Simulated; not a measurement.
# CoSi2: one atom moved over a plane, part 2 of 2

This session takes CoSi2 and sets out to map the energy of atom 2 (Si) over a plane.

DFT PBEsol, scalar-relativistic, plane waves, PAW. Earlier steps stand in the parts before.

## (10) Changed: hubbard.sites [{species: Co, l: d, u_eff: 4.0}], hubbard.double_counting amf, mixing.algorithm broyden, mixing.beta 0.5, mixing.ndim 2

Contents of input.yaml:

```yaml
crystal:
  lattice:
    - [0.0, 2.6562539604, 2.6562539604]
    - [2.6562539604, 0.0, 2.6562539604]
    - [2.6562539604, 2.6562539604, 0.0]
  atoms:
    - { symbol: Co, position: [0.0, 0.0, 0.0] }
    - { symbol: Si, position: [0.292352878, 0.207647122, 0.1229413659] }
    - { symbol: Si, position: [0.75, 0.75, 0.75] }
basis:
  ecutwfc: 420
kpoints:
  mp_grid: { grid: [16, 16, 16] }
hamiltonian:
  xc: pbesol
  hubbard: { sites: [{ species: Co, l: d, u_eff: 4.0 }], double_counting: amf }
scf:
  occupations: { method: gaussian, width: 0.15 }
  mixing: { algorithm: broyden, beta: 0.5, ndim: 2 }
output:
  forces: true
  eigenvalues: true
  stress: true
```

Run with:

```
dft run input.yaml --threads 2 --pin off --max-ram 5120MiB --backend cpu --events-out ev --progress --plain --runs-dir out
```

Output, shortened:

```text
Warning: RAYON_NUM_THREADS=2 ignored (pool sized by the plan → 2); use --threads N
Co: projections on atomic orbitals take those of the free atom [Ne] 3s2 3p6 3d7 4s2, of charge +0.00 (hamiltonian.pseudopotentials.projection_atoms); the dataset's partial waves leave at most 1.4e-6 of an orbital's norm unspanned inside its sphere
Si: projections on atomic orbitals take those of the free atom [Ne] 3s2 3p2, of charge +0.00 (hamiltonian.pseudopotentials.projection_atoms); the dataset's partial waves leave at most 6.1e-8 of an orbital's norm unspanned inside its sphere
[...]
Pseudopotentials: kind: paw
Pseudopotential: Co, paw, valence charge 17, recommended cutoff 420 eV (normal), Co.paw
Pseudopotential: Si, paw, valence charge 4, recommended cutoff 420 eV (normal), Si.paw
Functional definition: PBEsol
[...]
Crystal: 3 atoms, lattice volume = 37.483 Å³
[...]
Free energy (F): -6336.447039 eV
[...]
E sigma→0 (E₀):  -6336.441616 eV
Entropy (-TS):   -0.010845 eV (-3.615 meV/atom)
Fermi energy:    13.272668 eV
[...]
DFT+U double counting: amf (around mean field; hamiltonian.hubbard.double_counting)
--- Forces (eV/Å), atoms counted from 1 ---
  atom   1  Co    -3.05038975    -2.27286511    -2.54562877
  atom   2  Si     5.46075741     2.72363069     2.56658393
  atom   3  Si    -2.41040000    -0.45078543    -0.02095436
[...]
--- Stress (GPa, compression-positive) ---
       23.772132       6.541951      12.116376
        6.541951      14.002516      20.960733
       12.116376      20.960733      14.973181
  P = ⅓ Tr σ = 17.5826 GPa (175.826 kbar)
--- Band table (eV; the first three rows and the last of 2052) ---
  k-point 0: bands = ["-81.3929", "-45.0896", "-44.8017", "-44.7261", "-0.3347", "8.4939", "8.8162", "9.4555", "10.7181", "10.9694", "13.8916", "14.9867", "15.6254", "16.2241", "16.6344", "16.8722", "17.1693"]
[...]
Occupation matrices written to <dir>
```

It took 65 s on 2 threads of Intel Xeon 6975P-C (Granite Rapids), shared host; peak memory 2 GiB.

```csv
run,ending,energy change,pressure (GPa),gap (eV),force (eV/Å),cycles,time
step 9,converged,0,17.0,0.00,6.59,7,29 s
variant,converged,-18.0 meV/atom (U changed: no physical gain or loss),17.6,0.00,6.62,17,65 s
```

Changing the Hubbard U and mixing moves the energy by -18.0 meV/atom, and the pressure goes from 17.0 to 17.6 GPa and the largest force goes from 6.59 to 6.62 eV/Å. The U term adds an energy of its own, so the shift says nothing about which run is better. Cost: 17 SCF cycles against 7, 65 s against 29 s.

## (11) p = -0.225, q = 0.000

Contents of input.yaml:

```yaml
crystal:
  lattice:
    - [0.0, 2.6562539604, 2.6562539604]
    - [2.6562539604, 0.0, 2.6562539604]
    - [2.6562539604, 2.6562539604, 0.0]
  atoms:
    - { symbol: Co, position: [0.0, 0.0, 0.0] }
    - { symbol: Si, position: [0.292352878, 0.207647122, 0.207647122] }
    - { symbol: Si, position: [0.75, 0.75, 0.75] }
basis:
  ecutwfc: 420
kpoints:
  mp_grid: { grid: [16, 16, 16] }
hamiltonian:
  xc: pbesol
scf:
  occupations: { method: gaussian, width: 0.15 }
output:
  forces: true
  stress: true
  eigenvalues: true
```

Run with:

```
dft run input.yaml --threads 2 --pin off --max-ram 5120MiB --backend cpu --events-out ev --progress --plain --runs-dir out
```

Output, shortened:

```text
[...]
SCF converged after 8 iterations
Free energy (F): -6337.490191 eV
[...]
E sigma→0 (E₀):  -6337.484598 eV
Entropy (-TS):   -0.011185 eV (-3.728 meV/atom)
Fermi energy:    13.207917 eV
[...]
--- Forces (eV/Å), atoms counted from 1 ---
  atom   1  Co    -1.37126677    -0.00000000     0.00000000
  atom   2  Si     2.14422514     0.00000000    -0.00000000
  atom   3  Si    -0.77297463    -0.00000000     0.00000000
[...]
--- Stress (GPa, compression-positive) ---
        4.830152      -0.000000      -0.000000
       -0.000000       2.513696       9.029921
       -0.000000       9.029921       2.513696
  P = ⅓ Tr σ = 3.2858 GPa (32.858 kbar)
--- Band table (eV; the first three rows and the last of 621) ---
  k-point 0: bands = ["-81.3146", "-44.8603", "-44.7592", "-44.7171", "-0.1851", "8.8231", "8.8798", "9.1424", "11.1369", "11.2354", "14.1315", "15.8574", "16.3388", "16.5546", "16.7383", "16.8491", "16.9772"]
[...]
```

Run time: 8.7 s. Hardware: 2 threads of Intel Xeon 6975P-C (Granite Rapids), shared host; peak memory 0.71 GiB.

## (12) Changed: scf.algorithm direct_min

input.yaml, as its differences from that of step 11:

```diff
@@ -17,5 +17,6 @@
   occupations: { method: gaussian, width: 0.15 }
+  algorithm: direct_min
 output:
   forces: true
+  eigenvalues: true
   stress: true
-  eigenvalues: true
```

Run with:

```
dft run input.yaml --threads 2 --pin off --max-ram 5120MiB --backend cpu --events-out ev --progress --plain --runs-dir out
```

Output, shortened:

```text
Warning: RAYON_NUM_THREADS=2 ignored (pool sized by the plan → 2); use --threads N
[...]
[... 4 set-up lines as earlier in the session ...]
[...]
Crystal: 3 atoms, lattice volume = 37.483 Å³
Basis set: ecut = 420 eV, 725 PW (Γ), exchange–correlation on 54×54×54 points (8 copies of the dense FFT grid, shifted against one another)
Bands: 17, of which v1, the nominal top of the filled ones, is band 13 counted from 1 (12 counted from 0)
[... 2 set-up lines as earlier in the session ...]
k-points: 621 of 4096 (time reversal used)
[...]
SCF converged after 6 iterations
Stability not checked: this state was not tested for a lower state beside it, because a direct minimisation reached the state, and no test of it is asked (direct_minimisation; see scf.lower_state_search)
Free energy (F): -6337.490191 eV
[...]
E sigma→0 (E₀):  -6337.484598 eV
Entropy (-TS):   -0.011185 eV (-3.728 meV/atom)
Fermi energy:    13.207926 eV
[...]
--- Forces (eV/Å), atoms counted from 1 ---
  atom   1  Co    -1.37122984    -0.00000000     0.00000000
  atom   2  Si     2.14420549     0.00000000    -0.00000000
  atom   3  Si    -0.77295728    -0.00000000     0.00000000
[...]
--- Stress (GPa, compression-positive) ---
        4.829872      -0.000000      -0.000000
       -0.000000       2.513450       9.029751
       -0.000000       9.029751       2.513450
  P = ⅓ Tr σ = 3.2856 GPa (32.856 kbar)
--- Band table (eV; the first three rows and the last of 621) ---
  k-point 0: bands = ["-81.3146", "-44.8603", "-44.7592", "-44.7171", "-0.1851", "8.8231", "8.8798", "9.1424", "11.1369", "11.2354", "14.1315", "15.8573", "16.3388", "16.5545", "16.7383", "16.8491", "16.9772"]
[...]
```

It took 24 s on 2 threads of Intel Xeon 6975P-C (Granite Rapids), shared host; peak memory 1.1 GiB.

```csv
run,ending,energy change,pressure (GPa),gap (eV),force (eV/Å),cycles,time
step 11,converged,0,3.3,0.00,2.14,8,8.7 s
variant,converged,0.0 meV/atom,3.3,0.00,2.14,6,24 s
```

With the changed solver the energy agrees within 0.5 meV/atom. Cost: 6 SCF cycles against 8, 24 s against 8.7 s.

## (13) At p = -0.225, q = -0.225

input.yaml, as its differences from that of step 11:

```diff
@@ -7,3 +7,3 @@
     - { symbol: Co, position: [0.0, 0.0, 0.0] }
-    - { symbol: Si, position: [0.292352878, 0.207647122, 0.207647122] }
+    - { symbol: Si, position: [0.25, 0.25, 0.1652942439] }
     - { symbol: Si, position: [0.75, 0.75, 0.75] }
```

Run with:

```
dft run input.yaml --threads 2 --pin off --max-ram 5120MiB --backend cpu --events-out ev --progress --plain --runs-dir out
```

Output, shortened:

```text
Warning: RAYON_NUM_THREADS=2 ignored (pool sized by the plan → 2); use --threads N
[...]
[... 4 set-up lines as earlier in the session ...]
[...]
Crystal: 3 atoms, lattice volume = 37.483 Å³
Basis set: ecut = 420 eV, 725 PW (Γ), exchange–correlation on 54×54×54 points (8 copies of the dense FFT grid, shifted against one another)
Bands: 17, of which v1, the nominal top of the filled ones, is band 13 counted from 1 (12 counted from 0)
[... 2 set-up lines as earlier in the session ...]
k-points: 1098 of 4096 (time reversal used)
[...]
SCF iter   1: F=—  HF=-6337.244825 eV  |F-HF|=—  |Δ(HF+E_count)|=         —  Δρ=1.60e-2  dr2=6.13e-2  ethr=1.77e-3  ⟨swp⟩=5.0  Hψ=96974  notcnv=0
[...]
SCF iter   7: F=-6337.237506 eV  HF=-6337.237506 eV  |F-HF|=4.34e-8  |Δ(HF+E_count)|=   1.38e-7  Δρ=1.93e-5  dr2=7.75e-8  ethr=4.00e-10  ⟨swp⟩=4.3  Hψ=80636  notcnv=0
[...]
SCF converged after 7 iterations
Free energy (F): -6337.237506 eV
[...]
E sigma→0 (E₀):  -6337.231706 eV
Entropy (-TS):   -0.011600 eV (-3.867 meV/atom)
Fermi energy:    13.242821 eV
[...]
--- Forces (eV/Å), atoms counted from 1 ---
  atom   1  Co    -1.59592451    -1.59592451    -1.19260708
  atom   2  Si     2.30226505     2.30226505     1.17942078
  atom   3  Si    -0.70638188    -0.70638188     0.01309550
[...]
--- Stress (GPa, compression-positive) ---
        7.125694       3.848847       9.939539
        3.848847       7.125694       9.939539
        9.939535       9.939535       5.595979
  P = ⅓ Tr σ = 6.6158 GPa (66.158 kbar)
--- Band table (eV; the first three rows and the last of 1098) ---
  k-point 0: bands = ["-81.3239", "-44.9136", "-44.7654", "-44.6992", "-0.2216", "8.7446", "8.8099", "9.1768", "11.1176", "11.2318", "14.0745", "15.6892", "16.1719", "16.4779", "16.5526", "16.8000", "17.0755"]
[...]
```

Run time: 15 s. Hardware: 2 threads of Intel Xeon 6975P-C (Granite Rapids), shared host; peak memory 1 GiB.

## (14) All points together

Energy above the undisturbed cell in eV/cell; points alike by symmetry are filled in, and a dash was not computed:

| p \ q | -0.450 | -0.225 | 0.000 | 0.225 | 0.450 |
| --- | --- | --- | --- | --- | --- |
| -0.450 | 2.298 | 1.333 | 1.034 | 1.333 | 2.298 |
| -0.225 | 1.333 | 0.488 | 0.236 | 0.488 | 1.333 |
| 0.000 | 1.034 | 0.236 | 0.000 | 0.236 | 1.034 |
| 0.225 | 1.333 | 0.488 | 0.236 | 0.488 | 1.333 |
| 0.450 | 2.298 | 1.333 | 1.034 | 1.333 | 2.298 |

Pressure in GPa:

| p \ q | -0.450 | -0.225 | 0.000 | 0.225 | 0.450 |
| --- | --- | --- | --- | --- | --- |
| -0.450 | 27.2 | 17.0 | 13.7 | 17.0 | 27.2 |
| -0.225 | 17.0 | 6.6 | 3.3 | 6.6 | 17.0 |
| 0.000 | 13.7 | 3.3 | 0.0 | 3.3 | 13.7 |
| 0.225 | 17.0 | 6.6 | 3.3 | 6.6 | 17.0 |
| 0.450 | 27.2 | 17.0 | 13.7 | 17.0 | 27.2 |

## (15) Outcome

The summary covers parts 1 to 2.

| quantity | value |
| --- | --- |
| highest point | 2.298 eV/cell at (p, q) = (-0.450, -0.450) |
| lowest point away from the origin | 0.236 eV/cell at (-0.225, 0.000) |
| step 5, run with pseudopotentials.kind nc, spin_polarized true, spin_orbit true (against step 4) | refused |
| step 8, run with hubbard.sites [{species: Co, l: d, u_eff: 2.0}], hubbard.double_counting amf (against step 7) | -8.1 meV/atom; the largest force goes from 5.18 to 5.20 eV/Å |
| step 10, run with hubbard.sites [{species: Co, l: d, u_eff: 4.0}], hubbard.double_counting amf, mixing.algorithm broyden, mixing.beta 0.5, mixing.ndim 2 (against step 9) | -18.0 meV/atom; the pressure goes from 17.0 to 17.6 GPa; the largest force goes from 6.59 to 6.62 eV/Å |
| step 12, run with scf.algorithm direct_min (against step 11) | 0.0 meV/atom |

**Reading.** No computed point lies below the origin. Spin polarisation is off in the runs that give these values; a magnetic solution could lie lower.
